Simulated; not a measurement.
# Ga³⁺ in [Ar] 3d10: an all-electron calculation

Wanted: eigenvalues, radial structure and energy terms of the gallium ion Ga3+.

The numbers are computed with a radial shooting solver on a logarithmic mesh, Libxc functionals (Dirac Kohn-Sham, Wu-Cohen GGA, spin-unpolarised, spherical densities, finite nucleus), except any that are marked as measured or tabulated.

**What was measured.**

From NIST: ionisation energy of Ga³⁺ 63.241 ± 0.009 eV.

The runs below are set against these values where they give the same quantity.

## (1) What is computed

| Quantity | Value |
| --- | --- |
| element | gallium (Z = 31) |
| charge | +3 |
| electrons | 28 |
| configuration | [Ar] 3d10 |
| nuclear rms radius | 3.9973 fm |

Outer shells as boxes (Hund's rule):

Ga³⁺
```
[Ar] core
3d [↑↓][↑↓][↑↓][↑↓][↑↓]
```

In the logs a row gives level, spin channel, occupation and eigenvalue; Etot, Ekin, Encl (electron-nucleus), Eh (Hartree) and Exc are energies, all in hartree; err is the last residual, it the number of iterations.

## (2) The calculation

Input:

```text
Z 31
configuration [Ar] 3d10 4s0 4p0 4d0 4f0
relativity Dirac
functional wc,pbe
spin unpolarised
j_filling average
nucleus finite rms 3.9973 fm
c 137.035999084
```

Command:

```console
> python run_ks.py task.json out
```

The same process makes all the runs of this session.

Standard output:

```text
1s1/2   1   2.0000        -376.99512973
2s1/2   1   2.0000         -47.58186293
2p1/2   1   2.0000         -42.28161936
2p3/2   1   4.0000         -41.26483807
3s1/2   1   2.0000          -6.66916417
3p1/2   1   2.0000          -4.95481511
3p3/2   1   4.0000          -4.82144629
3d3/2   1   4.0000          -1.93989171
3d5/2   1   6.0000          -1.92255098
4s1/2   1   0.0000          -1.33565156
4p1/2   1   0.0000          -0.99883059
4p3/2   1   0.0000          -0.98723518
4d3/2   1   0.0000          -0.55137374
4d5/2   1   0.0000          -0.55016248
4f5/2   1   0.0000          -0.30509330
4f7/2   1   0.0000          -0.30508632
Etot -1941.4025259904358
Ekin 1979.9539580959902
Encl -4650.595513612749
Eh 803.5559955154982
Exc -74.31696598917523
err 2.655234606614329e-09
it 15
```

Wall time 0.09 s (1 thread of Arm Neoverse V2, shared host); peak memory 0.24 GiB.

Residual by iteration: 1.0e+01, 4.9e+00, 8.5e-01, 1.1e+00, 1.8e-01, 7.8e-02, 1.4e-02, 1.4e-03, 5.1e-04, 5.7e-06, 5.4e-06, 9.2e-07, 6.5e-07, 2.7e-09, 2.7e-09.

## (3) Shells

From the orbitals of this run (lengths in bohr):

| level | occupation | energy (eV) | <r> | outermost maximum (interpolated) | 90 % within | nodes |
| --- | --- | --- | --- | --- | --- | --- |
| 1s1/2 | 2 | -10258.6 | 0.04861 | 0.0318 | 0.0869 | 0 |
| 2s1/2 | 2 | -1294.8 | 0.2177 | 0.183 | 0.337 | 1 |
| 2p1/2 | 2 | -1150.5 | 0.1883 | 0.144 | 0.308 | 0 |
| 2p3/2 | 4 | -1122.9 | 0.1918 | 0.147 | 0.313 | 0 |
| 3s1/2 | 2 | -181.48 | 0.6522 | 0.565 | 0.977 | 2 |
| 3p1/2 | 2 | -134.83 | 0.6717 | 0.562 | 1.04 | 1 |
| 3p3/2 | 4 | -131.20 | 0.6824 | 0.570 | 1.05 | 1 |
| 3d3/2 | 4 | -52.787 | 0.7835 | 0.531 | 1.34 | 0 |
| 3d5/2 | 6 | -52.315 | 0.7887 | 0.534 | 1.34 | 0 |
| 4s1/2 | 0 | -36.345 | 1.956 | 1.71 | 2.87 | 3 |
| 4p1/2 | 0 | -27.180 | 2.267 | 1.98 | 3.35 | 2 |
| 4p3/2 | 0 | -26.864 | 2.293 | 2.00 | 3.38 | 2 |

Radial density 4πr²ρ:

| r (bohr) | 4πr²ρ (e/bohr) |
| --- | --- |
| 0.00186 | 0.9301 |
| 0.00277 | 1.916 |
| 0.00414 | 3.837 |
| 0.00618 | 7.372 |
| 0.00921 | 13.32 |
| 0.0137 | 21.95 |
| 0.0207 | 31.83 |
| 0.0308 | 37.83 |
| 0.0460 | 35.73 |
| 0.0686 | 30.67 |
| 0.102 | 35.62 |
| 0.153 | 43.82 |
| 0.228 | 32.80 |
| 0.343 | 21.12 |
| 0.511 | 26.44 |
| 0.763 | 19.91 |
| 1.14 | 6.817 |
| 1.70 | 1.199 |
| 2.53 | 0.09676 |

Slater integrals of the outer shells (eV):

| integral | shells | value |
| --- | --- | --- |
| F0 | 3d5/2, 3d5/2 | 31.990 |
| F2 | 3d5/2, 3d5/2 | 14.793 |
| F4 | 3d5/2, 3d5/2 | 9.200 |
| F0 | 3d5/2, 3d3/2 | 32.096 |
| F2 | 3d5/2, 3d3/2 | 14.841 |
| F4 | 3d5/2, 3d3/2 | 9.230 |
| G0 | 3d5/2, 3d3/2 | 32.045 |
| G2 | 3d5/2, 3d3/2 | 14.821 |
| G4 | 3d5/2, 3d3/2 | 9.218 |
| F0 | 3d5/2, 3p3/2 | 33.785 |

X-ray form factor f at sin θ/λ (1/Å): 0.05: 27.77, 0.15: 26.06, 0.25: 23.22, 0.4: 18.36, 0.6: 13.00, 1: 7.73, 1.5: 5.62.

## (4) What came out

```
                        quantity                    value
                    total energy      -1941.40253 hartree
exchange-correlation share of it                   3.83 %
                            −T/E                   1.0199
          highest occupied level        3d5/2, -52.315 eV
    most extended occupied level  3d5/2, <r> = 0.789 bohr
 radius at density 0.001 e/bohr³                2.58 bohr
    maxima of the radial density                        3
         ionisation energy, NIST          63.24 (exp.) eV
```

3 principal shells are occupied and 3 maxima appear in the radial density. Relativity lifts −T/E to 1.020. The top level binds by 52.315 eV, 83 % of the NIST ionisation energy of 63.24 eV; the potential of a semilocal functional falls off too fast, so its top eigenvalue is too shallow. 
